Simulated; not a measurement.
# C₃H₅IO: one molecule under many settings, part 2 of 2

Gaussian basis; the settings change from run to run. Earlier steps stand in the parts before.

**9. RPBE/def2-mTZVP**

Options: atoms shaken by 0.03 Å, a grid of angular degree 11, D3(BJ) with three-body dispersion.

in.yaml reads:

```yaml
crystal:
  periodic: [false, false, false]
  atoms:
    - {symbol: O, position_ang: [-0.470349, 0.638890, 2.225691]}
    - {symbol: C, position_ang: [0.193549, 0.285947, 1.125987]}
    - {symbol: C, position_ang: [-0.380945, -0.119744, -0.037573]}
    - {symbol: C, position_ang: [0.426070, -0.495951, -1.239199]}
    - {symbol: I, position_ang: [0.399127, 0.906360, -2.778275]}
    - {symbol: H, position_ang: [-1.458696, 0.727526, 2.052508]}
    - {symbol: H, position_ang: [1.223004, 0.256520, 1.250224]}
    - {symbol: H, position_ang: [-1.436252, -0.110163, -0.121098]}
    - {symbol: H, position_ang: [0.072042, -1.436672, -1.699857]}
    - {symbol: H, position_ang: [1.509636, -0.666927, -0.960234]}
basis:
  gaussian: {orbitals: def2-mTZVP, final_grid: {core_spheres: 5, valence_spheres: 4, degree: 11}}
hamiltonian: {xc: {name: RPBE}, dispersion: d3bjatm}
output: {forces: true}
```

On the command line:

```console
$ dft run in.yaml --threads 4 --pin off --events-out ev --progress --plain --max-ram 10444MiB
```

Output:

```text
Functional definition: RPBE
  name "RPBE"
  cite "Hammer, Hansen & Nørskov, Phys. Rev. B 59, 7413 (1999) doi:10.1103/PhysRevB.59.7413"
  cite "Perdew, Burke & Ernzerhof, Phys. Rev. Lett. 77, 3865 (1996) doi:10.1103/PhysRevLett.77.3865"
  parameter kappa = 0.804
  parameter beta = 0.06672455060314922
  exchange = rpbe_x(kappa = kappa, mu = beta*pi^2/3)
  correlation = pbe_c(beta = beta)
1237 factors; their error is unknown
mean field evaluation 1: about -13326.9364 eV, gradient 7.6e1 eV
mean field evaluation 2: about -13277.7305 eV, gradient 1.5e2 eV
mean field evaluation 4: about -13339.6313 eV, gradient 2.0e1 eV
mean field evaluation 8: about -13340.6540 eV, gradient 1.5e-1 eV
mean field evaluation 16: about -13340.6123 eV, gradient 5.5e-4 eV
mean field -13340.61226719 eV, -490.2584582275 hartree, gradient 4.7e-5 eV, S^2 0.000000; 0 other end points of the search recorded, 0 dependent functions left out
the calculation of the forces begins
reference -13340.61228758 eV, -490.2584589766 hartree; 28, 28 occupied and 104, 104 virtual orbitals, 1237 factors
Total energy: -13341.80920890 eV, -490.3024450241 hartree
Atom 0 at    -0.470349     0.638890     2.225691 Å, force    -1.487990     0.758041     1.334526 eV/Å
Atom 1 at     0.193549     0.285947     1.125987 Å, force    -2.238141    -0.979294    -2.273246 eV/Å
Atom 2 at    -0.380945    -0.119744    -0.037573 Å, force     1.949152     0.316891     0.219082 eV/Å
Atom 3 at     0.426070    -0.495951    -1.239199 Å, force     0.706778    -1.812244     1.911924 eV/Å
Atom 4 at     0.399127     0.906360    -2.778275 Å, force    -0.004781     1.197472    -1.270261 eV/Å
Atom 5 at    -1.458696     0.727526     2.052508 Å, force     1.271471    -0.230504     0.067766 eV/Å
Atom 6 at     1.223004     0.256520     1.250224 Å, force     2.161378     0.172480     0.501200 eV/Å
Atom 7 at    -1.436252    -0.110163    -0.121098 Å, force    -1.387650    -0.057984    -0.283578 eV/Å
Atom 8 at     0.072042    -1.436672    -1.699857 Å, force     0.002682     0.368581     0.085478 eV/Å
Atom 9 at     1.509636    -0.666927    -0.960234 Å, force    -0.972899     0.266562    -0.292892 eV/Å
Dipole moment:    -0.206976    -0.189395     0.322053 e Å
```

Run time: 0.45 s. Hardware: 4 threads of AMD EPYC 9R45, shared host.

Largest force 3.337 eV/Å, dipole 2.05 D.

**10. revPBE/def2-TZVP**

Set apart from the defaults: a grid of angular degree 47, D4 dispersion, high accuracy.

in.yaml reads:

```yaml
crystal:
  periodic: [false, false, false]
  atoms:
    - {symbol: O, position_ang: [-0.466251, 0.673663, 2.237073]}
    - {symbol: C, position_ang: [0.176575, 0.260832, 1.130586]}
    - {symbol: C, position_ang: [-0.378087, -0.106658, -0.024392]}
    - {symbol: C, position_ang: [0.424138, -0.547876, -1.168574]}
    - {symbol: I, position_ang: [0.440129, 0.918120, -2.794327]}
    - {symbol: H, position_ang: [-1.415124, 0.692004, 2.072013]}
    - {symbol: H, position_ang: [1.251574, 0.254072, 1.279635]}
    - {symbol: H, position_ang: [-1.458205, -0.071154, -0.145067]}
    - {symbol: H, position_ang: [0.034377, -1.435492, -1.659885]}
    - {symbol: H, position_ang: [1.474072, -0.688709, -0.924064]}
basis:
  gaussian: {orbitals: def2-TZVP, final_grid: {core_spheres: 20, valence_spheres: 16, degree: 47}}
hamiltonian: {xc: {name: revPBE}, dispersion: d4}
accuracy: high
```

Same command.

Output:

```text
Functional definition: revPBE
  name "revPBE"
  cite "Zhang & Yang, Phys. Rev. Lett. 80, 890 (1998) doi:10.1103/PhysRevLett.80.890"
  cite "Perdew, Burke & Ernzerhof, Phys. Rev. Lett. 77, 3865 (1996) doi:10.1103/PhysRevLett.77.3865"
  parameter kappa = 1.245
  parameter beta = 0.06672455060314922
  exchange = pbe_x(kappa = kappa, mu = beta*pi^2/3)
  correlation = pbe_c(beta = beta)
3787 factors; integrals over basis functions are off by at most 3.2e-8 eV
mean field evaluation 1: about -13326.5182 eV, gradient 8.0e1 eV
mean field evaluation 2: about -13272.1539 eV, gradient 1.6e2 eV
mean field evaluation 4: about -13340.9526 eV, gradient 1.8e1 eV
mean field evaluation 8: about -13341.7223 eV, gradient 7.4e-1 eV
mean field evaluation 16: about -13341.7186 eV, gradient 2.7e-4 eV
mean field -13341.71863535 eV, -490.2991165074 hartree, gradient 3.1e-8 eV, S^2 0.000000; 0 other end points of the search recorded, 0 dependent functions left out
reference -13341.71863981 eV, -490.2991166714 hartree; 28, 28 occupied and 176, 176 virtual orbitals, 3787 factors
Total energy: -13342.38751556 eV, -490.3236974016 hartree
```

Wall time 3.4 s (4 threads of AMD EPYC 9R45, shared host); peak memory 1 GiB.

**11. The runs in one table**

```csv
level,charge,multiplicity,geometry,functions,energy (eV),time
PBEsol/def2-SVP,1,2,relaxed,107,-13292.685,1.6 s
wB97M-V/def2-SVP,0,1,shaken,107,-13332.465,1.6 s
B2GP-PLYP/def2-mTZVP,-1,2,relaxed,132,-13322.214,2.1 s
B97M-V/x2c-TZVPPall,1,2,relaxed,254,-198831.348,23 s
r2SCAN0/x2c-TZVPPall,0,1,relaxed,254,-198870.641,3.5 s
wB97X-V/def2-SVPD,0,1,relaxed,158,-13334.306,2.2 s
rPW86-PBE/def2-mTZVP,0,1,relaxed,132,-13357.285,1.2 s
RPBE/def2-mTZVP,0,1,shaken,132,-13341.809,0.45 s
revPBE/def2-TZVP,0,1,relaxed,204,-13342.388,3.4 s
```

**12. Outcome**

What follows sums up all 2 parts.

| quantity | value |
| --- | --- |
| runs | 9 |
| quickest | RPBE/def2-mTZVP, 0.45 s |
| slowest | B97M-V/x2c-TZVPPall, 23 s |
| spread of total energies, same state and geometry | 185536.3 eV |

In words: B97M-V/x2c-TZVPPall took 51 times as long as RPBE/def2-mTZVP. The jobs differ in tasks and options as well as level. The totals spread over 185536 eV; they can't be compared across methods or bases. Some of these runs are scalar-relativistic and others not, which shifts the totals of all-electron atoms past neon by several eV an atom and more; core potentials, where a basis has them, take the core out of the total altogether. At the PBE0-D4/def2-TZVP geometry and in the same state, the sound runs without point charges leave forces up to 0.36 eV/Å (r2SCAN0/x2c-TZVPPall), against 3.3 eV/Å where the atoms were moved.
